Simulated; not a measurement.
# C3H8BCl2N: trial inputs and their diagnosis

3 inputs were typed for C3H8BCl2N. Each is run as it stands; the log then has to tell whether the result can be used.

The runs use an electronic-structure code, Gaussian basis; the settings change from run to run.

## Step 1: The molecule

The geometry comes from an earlier relaxation with PBE0-D4 in a triple-zeta def2 set; it is a stationary point, not always the lowest conformer.

SMILES `CCN(C)B(Cl)Cl`, 15 atoms, charge 0, spin multiplicity 1.

Atoms are counted from 1 here; the program's logs count them from 0.

Bond lengths: C1–C2 1.518 Å, C1–H8 1.092 Å, C1–H9 1.092 Å, C1–H10 1.092 Å, C2–N3 1.458 Å, C2–H11 1.090 Å, C2–H12 1.095 Å, N3–C4 1.448 Å, N3–B5 1.387 Å, C4–H13 1.094 Å, C4–H14 1.095 Å, C4–H15 1.087 Å, B5–Cl6 1.768 Å, B5–Cl7 1.770 Å. Angles: C2–C1–H8 110.4°, C2–C1–H9 111.8°, C2–C1–H10 110.3°, H8–C1–H9 108.3°, H8–C1–H10 108.2°, H9–C1–H10 107.8°, C1–C2–N3 112.9°, C1–C2–H11 109.8°, C1–C2–H12 110.3°, N3–C2–H11 108.8°, N3–C2–H12 107.7°, H11–C2–H12 107.1°, C2–N3–C4 113.5°, C2–N3–B5 122.7°, C4–N3–B5 123.7°, N3–C4–H13 110.7°, N3–C4–H14 110.3°, N3–C4–H15 110.6° and more.

## Step 2: Input 1

File in.yaml:

```yaml
crystal:
  periodic: [false, false, false]
  atoms:
    - {symbol: C, position_ang: [-0.626929, -0.334259, 1.697682]}
    - {symbol: C, position_ang: [-0.080251, -0.936995, 0.416376]}
    - {symbol: N, position_ang: [0.327469, 0.070252, -0.556410]}
    - {symbol: C, position_ang: [-0.763546, 0.561926, -1.371996]}
    - {symbol: B, position_ang: [1.630614, 0.535715, -0.651745]}
    - {symbol: Cl, position_ang: [2.105694, 1.768391, -1.827274]}
    - {symbol: Cl, position_ang: [2.904321, -0.081839, 0.410117]}
    - {symbol: H, position_ang: [0.144747, 0.249593, 2.203138]}
    - {symbol: H, position_ang: [-1.480541, 0.319560, 1.505618]}
    - {symbol: H, position_ang: [-0.957875, -1.123372, 2.376695]}
    - {symbol: H, position_ang: [0.774804, -1.573382, 0.642524]}
    - {symbol: H, position_ang: [-0.836441, -1.570808, -0.058510]}
    - {symbol: H, position_ang: [-1.566637, 0.959263, -0.744189]}
    - {symbol: H, position_ang: [-1.177576, -0.248516, -1.980730]}
    - {symbol: H, position_ang: [-0.419752, 1.353871, -2.031995]}
basis:
  gaussian: {orbitals: aug-pcseg-2}
hamiltonian: {xc: {name: wB97X}, pseudopotentials: {relativity: scalar}}
accuracy: high
```

Command:

```sh
dft run in.yaml --threads 4 --pin off --events-out ev --progress --plain --max-ram 11315MiB
```

The log of the run:

```text
Functional definition: wB97X
  name "wB97X"
  cite "Chai & Head-Gordon, J. Chem. Phys. 128, 084106 (2008) doi:10.1063/1.2834918"
  cite "Becke, J. Chem. Phys. 107, 8554 (1997) doi:10.1063/1.475007"
  parameter omega = 0.3/bohr
  parameter cx = 0.157706
  parameter cx1 = 0.726479
  parameter cx2 = 1.04760
  parameter cx3 = -5.70635
  parameter cx4 = 13.2794
  parameter css1 = -4.33879
  parameter css2 = 18.2308
  parameter css3 = -31.7430
  parameter css4 = 17.2901
  parameter cos1 = 2.37031
  parameter cos2 = -11.3995
  parameter cos3 = 6.58405
  parameter cos4 = -3.78132
  # The coefficients of nought are those of the uniform gas.
  exchange = spin_sum(e_x_unif_sr(omega)*poly(b97_u_x, 1 - cx, cx1, cx2, cx3, cx4)) + cx*exact_x_sr(omega)
      + exact_x_lr(omega)
  correlation = spin_sum(e_c_pw_same_spin*poly(b97_u_same, 1, css1, css2, css3, css4))
      + integral(e_c_pw_opposite_spin*poly(b97_u_opposite, 1, cos1, cos2, cos3, cos4))
Error: with its integrals the run needs 13.12 GiB of memory, and 11.04 GiB are given
refused for memory
```

It took 0.2 s on 4 threads of Arm Neoverse V2, shared host.

**Diagnosis.** The run ended at the input check. It says: «with its integrals the run needs 13.12 GiB of memory, and 11.04 GiB are given» The memory limit is under what the program plans for this job. It asks for 13.12 GiB, and 11.04 GiB are there. Fix: raise the memory limit.

## Step 3: Input 2

File in.yaml:

```yaml
crystal:
  periodic: [false, false, false]
  atoms:
    - {symbol: C, position_ang: [-0.538389, -0.271315, 1.532308]}
    - {symbol: C, position_ang: [-0.235727, -0.876405, 0.274419]}
    - {symbol: N, position_ang: [0.319636, -0.018715, -0.469327]}
    - {symbol: C, position_ang: [-0.605651, 0.639341, -1.310621]}
    - {symbol: B, position_ang: [1.512369, 0.408438, -0.555772]}
    - {symbol: Cl, position_ang: [1.864777, 1.720125, -1.484452]}
    - {symbol: Cl, position_ang: [2.594188, -0.140634, 0.410207]}
    - {symbol: H, position_ang: [0.064678, 0.169732, 2.152631]}
    - {symbol: H, position_ang: [-1.592620, 0.271471, 1.447727]}
    - {symbol: H, position_ang: [-0.960145, -1.103941, 2.340644]}
    - {symbol: H, position_ang: [0.676532, -1.518160, 0.530477]}
    - {symbol: H, position_ang: [-0.736995, -1.625306, 0.131963]}
    - {symbol: H, position_ang: [-1.633826, 1.089038, -0.828446]}
    - {symbol: H, position_ang: [-1.052631, -0.239103, -1.846673]}
    - {symbol: H, position_ang: [-0.443654, 1.009414, -1.822514]}
basis:
  gaussian: {orbitals: "6-31G*"}
hamiltonian: {xc: {name: rPW86-PBE}}
scf: {lower_state_search: off}
relax: {f_tol: 0.0001, max_steps: 2}
output: {forces: true}
```

The command is unchanged.

The log of the run:

```text
Functional definition: rPW86-PBE
  name "rPW86-PBE"
  cite "Murray, Lee & Langreth, J. Chem. Theory Comput. 5, 2754 (2009) doi:10.1021/ct900365q"
  cite "Perdew, Burke & Ernzerhof, Phys. Rev. Lett. 77, 3865 (1996) doi:10.1103/PhysRevLett.77.3865"
  parent pbe
  exchange = rpw86_x
  correlation = pbe_c
these checks for a lower state are left out or cut short: stability, starts, cluster_reference, orbital_swaps, neighbouring_geometries, increment
1628 factors; their error is unknown
mean field evaluation 1: about -30454.7295 eV, gradient 8.7e1 eV
mean field evaluation 2: about -30409.6926 eV, gradient 1.6e2 eV
mean field evaluation 4: about -30472.5951 eV, gradient 1.2e1 eV
mean field evaluation 8: about -30472.8864 eV, gradient 1.5e-1 eV
mean field evaluation 16: about -30472.7891 eV, gradient 9.2e-4 eV
mean field -30472.78911317 eV, -1119.8543447108 hartree, gradient 8.2e-6 eV, S^2 0.000000; 0 other end points of the search recorded, 0 dependent functions left out
the calculation of the forces begins
reference -30472.78920818 eV, -1119.8543482022 hartree; 36, 36 occupied and 93, 93 virtual orbitals, 1628 factors
relax step   1: F+E_penalty+E_count = -30472.78911317 eV  Δ(F+E_penalty+E_count) = +0.000e0 eV  max|allowed force component| = 5.028e1 eV/Å  Δτ_max = 0.0000 Å  (19 SCF iters, accepted)
these checks for a lower state are left out or cut short: stability, starts, cluster_reference, orbital_swaps, neighbouring_geometries, increment
1628 factors; their error is unknown
mean field -30483.79462511 eV, -1120.2587898148 hartree, gradient 2.0e-6 eV, S^2 0.000000; 0 other end points of the search recorded, 0 dependent functions left out
the calculation of the forces begins
reference -30483.79472068 eV, -1120.2587933268 hartree; 36, 36 occupied and 93, 93 virtual orbitals, 1628 factors
relax step   2: F+E_penalty+E_count = -30483.79462511 eV  Δ(F+E_penalty+E_count) = -1.101e1 eV  max|allowed force component| = 6.746e0 eV/Å  Δτ_max = 0.1946 Å  (26 SCF iters, accepted)
Error: geometry relaxation did not converge after 2 steps: max|allowed force component| = 6.75e0 eV/Å (threshold 1.0e-4). Raise `relax.max_steps` over both its present limit and 2, loosen `relax.f_tol`, or start from a geometry closer to equilibrium. Where this run's directory can be resumed (`checkpoint.write`), a resume goes on for up to `relax.max_steps` more
```

Run time: 6.5 s. Hardware: 4 threads of Arm Neoverse V2, shared host.

**Diagnosis.** The run did not converge. The relaxation is allowed too few steps for its threshold. The start was also shaken off the relaxed geometry, so there is far to go. Its coordinates are also moved off the relaxed structure (shortest distance 0.65 Å, against 1.09 Å), and have to be restored too. To mend it, raise relax.max_steps.

## Step 4: Input 3

File in.yaml:

```yaml
crystal:
  periodic: [false, false, false]
  atoms:
    - {symbol: C, position_ang: [-0.699914, -0.242599, 1.601601]}
    - {symbol: C, position_ang: [-0.082794, -0.787234, 0.257926]}
    - {symbol: N, position_ang: [0.379269, 0.155745, -0.625029]}
    - {symbol: C, position_ang: [-0.816217, 0.663861, -1.289932]}
    - {symbol: B, position_ang: [1.765570, 0.597885, -0.639014]}
    - {symbol: Cl, position_ang: [2.348295, 1.604755, -1.835655]}
    - {symbol: Cl, position_ang: [2.739066, -0.132110, 0.366233]}
    - {symbol: H, position_ang: [0.136322, 0.270165, 2.345792]}
    - {symbol: H, position_ang: [-1.471878, 0.316714, 1.489025]}
    - {symbol: H, position_ang: [-1.178815, -1.038124, 2.342345]}
    - {symbol: H, position_ang: [0.597786, -1.530271, 0.796852]}
    - {symbol: H, position_ang: [-0.762081, -1.534460, -0.053505]}
    - {symbol: H, position_ang: [-1.666586, 1.012431, -1.022497]}
    - {symbol: H, position_ang: [-1.198909, -0.279705, -1.890358]}
    - {symbol: H, position_ang: [-0.401901, 1.323713, -2.020343]}
basis:
  gaussian: {orbitals: def2-mTZVPP}
hamiltonian: {xc: {name: r2SCANh}, dispersion: d3bjatm}
relax: {f_tol: 0.0001, max_steps: 2}
```

Launched as before.

The log of the run:

```text
Functional definition: r2SCANh
  name "r2SCANh"
  cite "Bursch, Neugebauer, Ehlert & Grimme, J. Chem. Phys. 156, 134105 (2022) doi:10.1063/5.0086040"
  cite "Furness, Kaplan, Ning, Perdew & Sun, J. Phys. Chem. Lett. 11, 8208 (2020) doi:10.1021/acs.jpclett.0c02405"
  cite "Furness, Kaplan, Ning, Perdew & Sun, J. Phys. Chem. Lett. 11, 9248 (2020) doi:10.1021/acs.jpclett.0c03077"
  parent r2scan
  parameter a = 0.1
  parameter k0 = 0.174
  parameter k1 = 0.065
  parameter a1 = 4.9479
  exchange = (1 - a)*r2scan_x(k0 = k0, k1 = k1, a1 = a1) + a*exact_x
  correlation = r2scan_c
1957 factors; integrals over basis functions are off by at most 2.7e-4 eV
mean field evaluation 1: about -30437.6333 eV, gradient 7.3e1 eV
mean field evaluation 2: about -30410.2070 eV, gradient 1.2e2 eV
mean field evaluation 4: about -30449.9693 eV, gradient 7.5e0 eV
mean field evaluation 8: about -30450.1158 eV, gradient 4.3e-1 eV
mean field evaluation 16: about -30450.1162 eV, gradient 6.3e-5 eV
mean field -30450.11624219 eV, -1119.0211320704 hartree, gradient 6.5e-5 eV, S^2 0.000000; 0 other end points of the search recorded, 0 dependent functions left out
the calculation of the forces begins
reference -30450.11625270 eV, -1119.0211324566 hartree; 36, 36 occupied and 158, 158 virtual orbitals, 1957 factors
relax step   1: F+E_penalty+E_count = -30450.24585346 eV  Δ(F+E_penalty+E_count) = +0.000e0 eV  max|allowed force component| = 6.554e0 eV/Å  Δτ_max = 0.0000 Å  (28 SCF iters, accepted)
these checks for a lower state are left out or cut short: starts, cluster_reference, orbital_swaps, neighbouring_geometries, increment
1957 factors; integrals over basis functions are off by at most 3.0e-4 eV
mean field -30453.10710909 eV, -1119.1310444017 hartree, gradient 1.8e-5 eV, S^2 0.000000; 0 other end points of the search recorded, 0 dependent functions left out
the calculation of the forces begins
reference -30453.10711957 eV, -1119.1310447870 hartree; 36, 36 occupied and 158, 158 virtual orbitals, 1957 factors
relax step   2: F+E_penalty+E_count = -30453.23613391 eV  Δ(F+E_penalty+E_count) = -2.990e0 eV  max|allowed force component| = 3.722e0 eV/Å  Δτ_max = 0.1979 Å  (33 SCF iters, accepted)
Error: geometry relaxation did not converge after 2 steps: max|allowed force component| = 3.72e0 eV/Å (threshold 1.0e-4). Raise `relax.max_steps` over both its present limit and 2, loosen `relax.f_tol`, or start from a geometry closer to equilibrium. Where this run's directory can be resumed (`checkpoint.write`), a resume goes on for up to `relax.max_steps` more
```

Wall time 17 s (4 threads of Arm Neoverse V2, shared host).

**Diagnosis.** It stopped unconverged. The relaxation is allowed too few steps for its threshold. The start was also shaken off the relaxed geometry, so there is far to go. Cure: raise relax.max_steps.

## Step 5: Summary

| input | level | ended | cause | time |
| --- | --- | --- | --- | --- |
| 1 | wB97X/aug-pcseg-2 | refused | the memory limit is under what the program plans for this job | 0.2 s |
| 2 | rPW86-PBE/6-31G* | not converged | the relaxation is allowed too few steps for its threshold | 6.5 s |
| 3 | r2SCANh/def2-mTZVPP | not converged | the relaxation is allowed too few steps for its threshold | 17 s |

In words: 1 refused, 2 not converged. A refusal costs next to no computing time.
